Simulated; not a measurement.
# VC (doublet): PBE, r2SCAN, PBE0, B3LYP, wB97M-V, B2PLYP, RPA-PBE over vertical spin and charge gaps, def2-SVP, part 2 of 3

Gaussian basis; def2-SVP, all electrons in the functionals, frozen cores in the correlation of double hybrids and RPA. Earlier steps stand in the parts before.

## (14) B3LYP, charge 0, doublet

The input, in.yaml:

```yaml
crystal:
  periodic: [false, false, false]
  atoms:
    - {symbol: V, position_ang: [0.000000, 0.000000, 0.000000]}
    - {symbol: C, position_ang: [0.000000, 0.000000, 1.571600]}
basis:
  gaussian: {orbitals: def2-SVP}
magnetization: {spin_polarized: true, initial_magnetization: 1}
hamiltonian: {xc: {name: B3LYP}}
```

Started as:

```bash
dft run in.yaml --threads 1 --pin off --events-out ev --progress --plain --max-ram 2816MiB --backend cpu
```

What it wrote (excerpt; [...] marks lines left out):

```text
Functional definition: B3LYP
  name "B3LYP"
  cite "Stephens, Devlin, Chabalowski & Frisch, J. Phys. Chem. 98, 11623 (1994) doi:10.1021/j100096a001"
  cite "Becke, Phys. Rev. A 38, 3098 (1988) doi:10.1103/PhysRevA.38.3098"
  cite "Lee, Yang & Parr, Phys. Rev. B 37, 785 (1988) doi:10.1103/PhysRevB.37.785"
  cite "Vosko, Wilk & Nusair, Can. J. Phys. 58, 1200 (1980) doi:10.1139/p80-159"
[...]
496 factors; integrals over basis functions are off by at most 1.7e-3 eV
[...]
mean field -26714.43742529 eV, -981.7374676833 hartree, gradient 5.4e-6 eV, S^2 1.350496; 11 other end points of the search recorded, 0 dependent functions left out
reference -26714.43763142 eV, -981.7374752585 hartree; 15, 14 occupied and 30, 31 virtual orbitals, 496 factors
Total energy: -26714.43763142 eV, -981.7374752585 hartree
```

It took 9 s on 1 thread of AMD EPYC 7R13, shared host.

From the report: ⟨S²⟩ of the determinant 1.350 (pure doublet: 0.75). The determinant of B3LYP (⟨S²⟩ 1.35) is far from a pure spin state, so its energy mixes those of several spin states; that is harmless only where they are near-degenerate.

## (15) B3LYP, charge 0, quartet

Edit in.yaml of step 14 so:

```diff
@@ -7,3 +7,3 @@
   gaussian: {orbitals: def2-SVP}
-magnetization: {spin_polarized: true, initial_magnetization: 1}
+magnetization: {spin_polarized: true, initial_magnetization: 3}
 hamiltonian: {xc: {name: B3LYP}}
```

Same command.

What it wrote (excerpt; [...] marks lines left out):

```text
Functional definition: B3LYP
  name "B3LYP"
  cite "Stephens, Devlin, Chabalowski & Frisch, J. Phys. Chem. 98, 11623 (1994) doi:10.1021/j100096a001"
  cite "Becke, Phys. Rev. A 38, 3098 (1988) doi:10.1103/PhysRevA.38.3098"
  cite "Lee, Yang & Parr, Phys. Rev. B 37, 785 (1988) doi:10.1103/PhysRevB.37.785"
  cite "Vosko, Wilk & Nusair, Can. J. Phys. 58, 1200 (1980) doi:10.1139/p80-159"
[...]
496 factors; integrals over basis functions are off by at most 1.7e-3 eV
[...]
mean field -26714.31695458 eV, -981.7330404665 hartree, gradient 2.6e-5 eV, S^2 3.805935; 4 other end points of the search recorded, 0 dependent functions left out
reference -26714.31715244 eV, -981.7330477376 hartree; 16, 13 occupied and 29, 32 virtual orbitals, 496 factors
Total energy: -26714.31715244 eV, -981.7330477376 hartree
```

It took 2.2 s on 1 thread of AMD EPYC 7R13, shared host.

From the report: ⟨S²⟩ of the determinant 3.806 (pure quartet: 3.75).

From charge 0, doublet: +2.8 kcal/mol.

## (16) B3LYP, charge 1, singlet

Edit in.yaml of step 15 so:

```diff
@@ -7,3 +7,4 @@
   gaussian: {orbitals: def2-SVP}
-magnetization: {spin_polarized: true, initial_magnetization: 3}
+total_charge: 1
+magnetization: {spin_polarized: true, initial_magnetization: 0}
 hamiltonian: {xc: {name: B3LYP}}
```

Launched as before.

What it wrote (excerpt; [...] marks lines left out):

```text
Functional definition: B3LYP
  name "B3LYP"
  cite "Stephens, Devlin, Chabalowski & Frisch, J. Phys. Chem. 98, 11623 (1994) doi:10.1021/j100096a001"
  cite "Becke, Phys. Rev. A 38, 3098 (1988) doi:10.1103/PhysRevA.38.3098"
  cite "Lee, Yang & Parr, Phys. Rev. B 37, 785 (1988) doi:10.1103/PhysRevB.37.785"
  cite "Vosko, Wilk & Nusair, Can. J. Phys. 58, 1200 (1980) doi:10.1139/p80-159"
[...]
496 factors; integrals over basis functions are off by at most 1.7e-3 eV
[...]
mean field -26707.24774503 eV, -981.4732518073 hartree, gradient 6.1e-6 eV, S^2 1.114155; 11 other end points of the search recorded, 0 dependent functions left out
reference -26707.24789738 eV, -981.4732574059 hartree; 14, 14 occupied and 31, 31 virtual orbitals, 496 factors
Total energy: -26707.24789738 eV, -981.4732574059 hartree
```

Wall time 12 s (1 thread of AMD EPYC 7R13, shared host).

From the report: ⟨S²⟩ of the determinant 1.114 (pure singlet: 0.00). The determinant of B3LYP (⟨S²⟩ 1.11) is far from a pure spin state, so its energy mixes those of several spin states; that is harmless only where they are near-degenerate.

From charge 0, doublet: +165.8 kcal/mol.

## (17) B3LYP, charge 1, triplet

Edit in.yaml of step 16 so:

```diff
@@ -8,3 +8,3 @@
 total_charge: 1
-magnetization: {spin_polarized: true, initial_magnetization: 0}
+magnetization: {spin_polarized: true, initial_magnetization: 2}
 hamiltonian: {xc: {name: B3LYP}}
```

Launched as before.

What it wrote (excerpt; [...] marks lines left out):

```text
Functional definition: B3LYP
  name "B3LYP"
  cite "Stephens, Devlin, Chabalowski & Frisch, J. Phys. Chem. 98, 11623 (1994) doi:10.1021/j100096a001"
  cite "Becke, Phys. Rev. A 38, 3098 (1988) doi:10.1103/PhysRevA.38.3098"
  cite "Lee, Yang & Parr, Phys. Rev. B 37, 785 (1988) doi:10.1103/PhysRevB.37.785"
  cite "Vosko, Wilk & Nusair, Can. J. Phys. 58, 1200 (1980) doi:10.1139/p80-159"
[...]
496 factors; integrals over basis functions are off by at most 1.7e-3 eV
[...]
mean field -26707.46669435 eV, -981.4812980463 hartree, gradient 9.5e-6 eV, S^2 2.043633; 3 other end points of the search recorded, 0 dependent functions left out
reference -26707.46684921 eV, -981.4813037373 hartree; 15, 13 occupied and 30, 32 virtual orbitals, 496 factors
Total energy: -26707.46684921 eV, -981.4813037373 hartree
```

Run time: 1.8 s. Hardware: 1 thread of AMD EPYC 7R13, shared host.

From the report: ⟨S²⟩ of the determinant 2.044 (pure triplet: 2.00).

From charge 0, doublet: +160.8 kcal/mol.

## (18) wB97M-V, charge 0, doublet

The input, in.yaml:

```yaml
crystal:
  periodic: [false, false, false]
  atoms:
    - {symbol: V, position_ang: [0.000000, 0.000000, 0.000000]}
    - {symbol: C, position_ang: [0.000000, 0.000000, 1.571600]}
basis:
  gaussian: {orbitals: def2-SVP}
magnetization: {spin_polarized: true, initial_magnetization: 1}
hamiltonian: {xc: {name: wB97M-V}}
output: {orbitals: {seedname: orbitals}}
```

Launched as before.

What it wrote (excerpt; [...] marks lines left out):

```text
Functional definition: wB97M-V
  name "wB97M-V"
  cite "Mardirossian & Head-Gordon, J. Chem. Phys. 144, 214110 (2016) doi:10.1063/1.4952647"
  cite "Becke, J. Chem. Phys. 107, 8554 (1997) doi:10.1063/1.475007"
  cite "Vydrov & Van Voorhis, J. Chem. Phys. 133, 244103 (2010) doi:10.1063/1.3521275"
  # Of w^i u^j: cxij and so on, Table III.
[...]
  gx(w, u) = 1 - cx + cx01*u + cx10*w
[...]
496 factors; integrals over basis functions are off by at most 1.7e-3 eV
90 factors; integrals over basis functions are off by at most 2.0e-4 eV
[...]
mean field -26711.61760120 eV, -981.6338410593 hartree, gradient 6.0e-6 eV, S^2 1.210815; 9 other end points of the search recorded, 0 dependent functions left out
reference -26711.61765389 eV, -981.6338429958 hartree; 15, 14 occupied and 30, 31 virtual orbitals, 496 factors
Total energy: -26711.61765389 eV, -981.6338429958 hartree
```

It took 21 s on 1 thread of AMD EPYC 7R13, shared host; peak memory 0.28 GiB.

From the report: ⟨S²⟩ of the determinant 1.211 (pure doublet: 0.75).

## (19) wB97M-V, charge 0, quartet

Edit in.yaml of step 18 so:

```diff
@@ -7,3 +7,3 @@
   gaussian: {orbitals: def2-SVP}
-magnetization: {spin_polarized: true, initial_magnetization: 1}
+magnetization: {spin_polarized: true, initial_magnetization: 3}
 hamiltonian: {xc: {name: wB97M-V}}
```

Launched as before.

What it wrote (excerpt; [...] marks lines left out):

```text
Functional definition: wB97M-V
  name "wB97M-V"
  cite "Mardirossian & Head-Gordon, J. Chem. Phys. 144, 214110 (2016) doi:10.1063/1.4952647"
  cite "Becke, J. Chem. Phys. 107, 8554 (1997) doi:10.1063/1.475007"
  cite "Vydrov & Van Voorhis, J. Chem. Phys. 133, 244103 (2010) doi:10.1063/1.3521275"
  # Of w^i u^j: cxij and so on, Table III.
[...]
  gx(w, u) = 1 - cx + cx01*u + cx10*w
[...]
496 factors; integrals over basis functions are off by at most 1.7e-3 eV
90 factors; integrals over basis functions are off by at most 2.0e-4 eV
[...]
mean field -26711.30794008 eV, -981.6224612232 hartree, gradient 2.2e-5 eV, S^2 3.812451; 2 other end points of the search recorded, 0 dependent functions left out
reference -26711.30798620 eV, -981.6224629179 hartree; 16, 13 occupied and 29, 32 virtual orbitals, 496 factors
Total energy: -26711.30798620 eV, -981.6224629179 hartree
```

Wall time 8.5 s (1 thread of AMD EPYC 7R13, shared host); peak memory 0.28 GiB.

From the report: ⟨S²⟩ of the determinant 3.812 (pure quartet: 3.75).

From charge 0, doublet: +7.1 kcal/mol.

## (20) wB97M-V, charge 1, singlet

The input, in.yaml:

```yaml
crystal:
  periodic: [false, false, false]
  atoms:
    - {symbol: V, position_ang: [0.000000, 0.000000, 0.000000]}
    - {symbol: C, position_ang: [0.000000, 0.000000, 1.571600]}
basis:
  gaussian: {orbitals: def2-SVP}
total_charge: 1
magnetization: {spin_polarized: true, initial_magnetization: 0}
hamiltonian: {xc: {name: wB97M-V}}
output: {forces: true, orbitals: {seedname: orbitals}}
```

The command is unchanged.

What it wrote:

```text
Functional definition: wB97M-V
  name "wB97M-V"
  cite "Mardirossian & Head-Gordon, J. Chem. Phys. 144, 214110 (2016) doi:10.1063/1.4952647"
  cite "Becke, J. Chem. Phys. 107, 8554 (1997) doi:10.1063/1.475007"
  cite "Vydrov & Van Voorhis, J. Chem. Phys. 133, 244103 (2010) doi:10.1063/1.3521275"
  # Of w^i u^j: cxij and so on, Table III.
  parameter omega = 0.3/bohr
  parameter cx = 0.15
  parameter cx01 = 1.007
  parameter cx10 = 0.259
  parameter css00 = 0.443
  parameter css04 = -1.437
  parameter css10 = -4.535
  parameter css20 = -3.390
  parameter css43 = 4.278
  parameter cos00 = 1.000
  parameter cos10 = 1.358
  parameter cos20 = 2.924
  parameter cos21 = -8.812
  parameter cos60 = -1.390
  parameter cos61 = 9.142
  parameter b = 6.0
  parameter c = 0.01
  gx(w, u) = 1 - cx + cx01*u + cx10*w
  gss(w, u) = css00 + css04*u^4 + css10*w + css20*w^2 + css43*w^4*u^3
  gos(w, u) = cos00 + cos10*w + (cos20 + cos21*u)*w^2 + (cos60 + cos61*u)*w^6
  exchange = spin_sum(e_x_unif_sr(omega)*gx(b97_w, b97_u_x)) + cx*exact_x_sr(omega) + exact_x_lr(omega)
  correlation = spin_sum(e_c_pw_mod_same_spin*gss(b97_w, b97_u_same))
      + integral(e_c_pw_mod_opposite_spin*gos(b97_w_opposite, b97_u_opposite)) + vv10(b, c)
496 factors; integrals over basis functions are off by at most 1.7e-3 eV
90 factors; integrals over basis functions are off by at most 2.0e-4 eV
mean field evaluation 1: about -26696.6180 eV, gradient 4.3e1 eV
mean field evaluation 2: about -26678.8874 eV, gradient 7.5e1 eV
mean field evaluation 4: about -26704.4882 eV, gradient 2.0e0 eV
mean field evaluation 8: about -26704.5473 eV, gradient 1.0e-1 eV
mean field evaluation 16: about -26704.5474 eV, gradient 4.1e-4 eV
mean field evaluation 32: about -26704.6047 eV, gradient 1.1e-2 eV
mean field evaluation 64: about -26704.6240 eV, gradient 1.2e-2 eV
mean field -26704.62404884 eV, -981.3768327506 hartree, gradient 2.3e-6 eV, S^2 1.159077; 9 other end points of the search recorded, 0 dependent functions left out
the calculation of the forces begins
reference -26704.62408050 eV, -981.3768339141 hartree; 14, 14 occupied and 31, 31 virtual orbitals, 496 factors
Total energy: -26704.62408050 eV, -981.3768339141 hartree
Atom 0 at     0.000000     0.000000     0.000000 Å, force    -0.000000     0.000000    -1.609007 eV/Å
Atom 1 at     0.000000     0.000000     1.571600 Å, force     0.000000     0.000000     1.609007 eV/Å
Dipole moment:     0.000000     0.000000    -0.837017 e Å
```

It took 29 s on 1 thread of AMD EPYC 7R13, shared host; peak memory 0.28 GiB.

From the report: ⟨S²⟩ of the determinant 1.159 (pure singlet: 0.00). The determinant of wB97M-V (⟨S²⟩ 1.16) is far from a pure spin state, so its energy mixes those of several spin states; that is harmless only where they are near-degenerate.

From charge 0, doublet: +161.3 kcal/mol.

## (21) wB97M-V, charge 1, triplet

Edit in.yaml of step 20 so:

```diff
@@ -8,3 +8,3 @@
 total_charge: 1
-magnetization: {spin_polarized: true, initial_magnetization: 0}
+magnetization: {spin_polarized: true, initial_magnetization: 2}
 hamiltonian: {xc: {name: wB97M-V}}
```

Same command.

What it wrote:

```text
Functional definition: wB97M-V
  name "wB97M-V"
  cite "Mardirossian & Head-Gordon, J. Chem. Phys. 144, 214110 (2016) doi:10.1063/1.4952647"
  cite "Becke, J. Chem. Phys. 107, 8554 (1997) doi:10.1063/1.475007"
  cite "Vydrov & Van Voorhis, J. Chem. Phys. 133, 244103 (2010) doi:10.1063/1.3521275"
  # Of w^i u^j: cxij and so on, Table III.
  parameter omega = 0.3/bohr
  parameter cx = 0.15
  parameter cx01 = 1.007
  parameter cx10 = 0.259
  parameter css00 = 0.443
  parameter css04 = -1.437
  parameter css10 = -4.535
  parameter css20 = -3.390
  parameter css43 = 4.278
  parameter cos00 = 1.000
  parameter cos10 = 1.358
  parameter cos20 = 2.924
  parameter cos21 = -8.812
  parameter cos60 = -1.390
  parameter cos61 = 9.142
  parameter b = 6.0
  parameter c = 0.01
  gx(w, u) = 1 - cx + cx01*u + cx10*w
  gss(w, u) = css00 + css04*u^4 + css10*w + css20*w^2 + css43*w^4*u^3
  gos(w, u) = cos00 + cos10*w + (cos20 + cos21*u)*w^2 + (cos60 + cos61*u)*w^6
  exchange = spin_sum(e_x_unif_sr(omega)*gx(b97_w, b97_u_x)) + cx*exact_x_sr(omega) + exact_x_lr(omega)
  correlation = spin_sum(e_c_pw_mod_same_spin*gss(b97_w, b97_u_same))
      + integral(e_c_pw_mod_opposite_spin*gos(b97_w_opposite, b97_u_opposite)) + vv10(b, c)
496 factors; integrals over basis functions are off by at most 1.7e-3 eV
90 factors; integrals over basis functions are off by at most 2.0e-4 eV
mean field evaluation 1: about -26700.8838 eV, gradient 2.8e1 eV
mean field evaluation 2: about -26703.7942 eV, gradient 1.6e1 eV
mean field evaluation 4: about -26704.7411 eV, gradient 2.5e0 eV
mean field evaluation 8: about -26704.8053 eV, gradient 3.1e-1 eV
mean field evaluation 16: about -26704.8239 eV, gradient 8.0e-3 eV
mean field evaluation 32: about -26704.7631 eV, gradient 1.2e0 eV
mean field -26704.82391088 eV, -981.3841775450 hartree, gradient 1.5e-5 eV, S^2 2.048619; 3 other end points of the search recorded, 0 dependent functions left out
the calculation of the forces begins
reference -26704.82394500 eV, -981.3841787991 hartree; 15, 13 occupied and 30, 32 virtual orbitals, 496 factors
Total energy: -26704.82394500 eV, -981.3841787991 hartree
Atom 0 at     0.000000     0.000000     0.000000 Å, force    -0.000000     0.000000    -0.349240 eV/Å
Atom 1 at     0.000000     0.000000     1.571600 Å, force     0.000000     0.000000     0.349240 eV/Å
Dipole moment:     0.000000     0.000000    -0.832961 e Å
```

Wall time 7 s (1 thread of AMD EPYC 7R13, shared host); peak memory 0.27 GiB.

From the report: ⟨S²⟩ of the determinant 2.049 (pure triplet: 2.00).

From charge 0, doublet: +156.7 kcal/mol.

## (22) B2PLYP, charge 0, doublet

The input, in.yaml:

```yaml
crystal:
  periodic: [false, false, false]
  atoms:
    - {symbol: V, position_ang: [0.000000, 0.000000, 0.000000]}
    - {symbol: C, position_ang: [0.000000, 0.000000, 1.571600]}
basis:
  gaussian: {orbitals: def2-SVP}
magnetization: {spin_polarized: true, initial_magnetization: 1}
hamiltonian: {xc: {name: B2PLYP}}
correlation: {electrons: outside_noble_gas}
```

Same command.

What it wrote (excerpt; [...] marks lines left out):

```text
Functional definition: B2PLYP
  name "B2PLYP"
  cite "Grimme, J. Chem. Phys. 124, 034108 (2006) doi:10.1063/1.2148954"
  cite "Becke, Phys. Rev. A 38, 3098 (1988) doi:10.1103/PhysRevA.38.3098"
  cite "Lee, Yang & Parr, Phys. Rev. B 37, 785 (1988) doi:10.1103/PhysRevB.37.785"
[...]
496 factors; integrals over basis functions are off by at most 1.7e-3 eV
[...]
mean field -26702.69698142 eV, -981.3060143291 hartree, gradient 6.0e-6 eV, S^2 2.029921; 20 other end points of the search recorded, 0 dependent functions left out
10 core orbitals not correlated: weight in the atoms' cores, before any rotation towards them, 0.992 or more for the frozen orbitals, at most 0.004 for the correlated occupied ones
reference -26702.69710815 eV, -981.3060189863 hartree; 5, 4 occupied and 30, 31 virtual orbitals, 496 factors
second order -9.67431835 eV of doubles, -0.00000000 eV of singles
Total energy: -26705.30917410 eV, -981.4020106396 hartree
```

Run time: 21 s. Hardware: 1 thread of AMD EPYC 7R13, shared host.

From the report: ⟨S²⟩ of the determinant 2.030 (pure doublet: 0.75). The determinant of B2PLYP (⟨S²⟩ 2.03) is far from a pure spin state, so its energy mixes those of several spin states; that is harmless only where they are near-degenerate.

## (23) B2PLYP, charge 0, quartet

Edit in.yaml of step 22 so:

```diff
@@ -7,3 +7,3 @@
   gaussian: {orbitals: def2-SVP}
-magnetization: {spin_polarized: true, initial_magnetization: 1}
+magnetization: {spin_polarized: true, initial_magnetization: 3}
 hamiltonian: {xc: {name: B2PLYP}}
```

Same command.

What it wrote (excerpt; [...] marks lines left out):

```text
Functional definition: B2PLYP
  name "B2PLYP"
  cite "Grimme, J. Chem. Phys. 124, 034108 (2006) doi:10.1063/1.2148954"
  cite "Becke, Phys. Rev. A 38, 3098 (1988) doi:10.1103/PhysRevA.38.3098"
  cite "Lee, Yang & Parr, Phys. Rev. B 37, 785 (1988) doi:10.1103/PhysRevB.37.785"
[...]
496 factors; integrals over basis functions are off by at most 1.7e-3 eV
[...]
mean field -26702.79370255 eV, -981.3095687652 hartree, gradient 3.5e-6 eV, S^2 4.228839; 6 other end points of the search recorded, 0 dependent functions left out
10 core orbitals not correlated: weight in the atoms' cores, before any rotation towards them, 0.994 or more for the frozen orbitals, at most 0.004 for the correlated occupied ones
reference -26702.79382376 eV, -981.3095732195 hartree; 6, 3 occupied and 29, 32 virtual orbitals, 496 factors
second order -8.77200409 eV of doubles, -0.00000000 eV of singles
Total energy: -26705.16226487 eV, -981.3966118247 hartree
```

Run time: 3.2 s. Hardware: 1 thread of AMD EPYC 7R13, shared host.

From the report: ⟨S²⟩ of the determinant 4.229 (pure quartet: 3.75).

From charge 0, doublet: +3.4 kcal/mol.

[end of part 2 of 3]
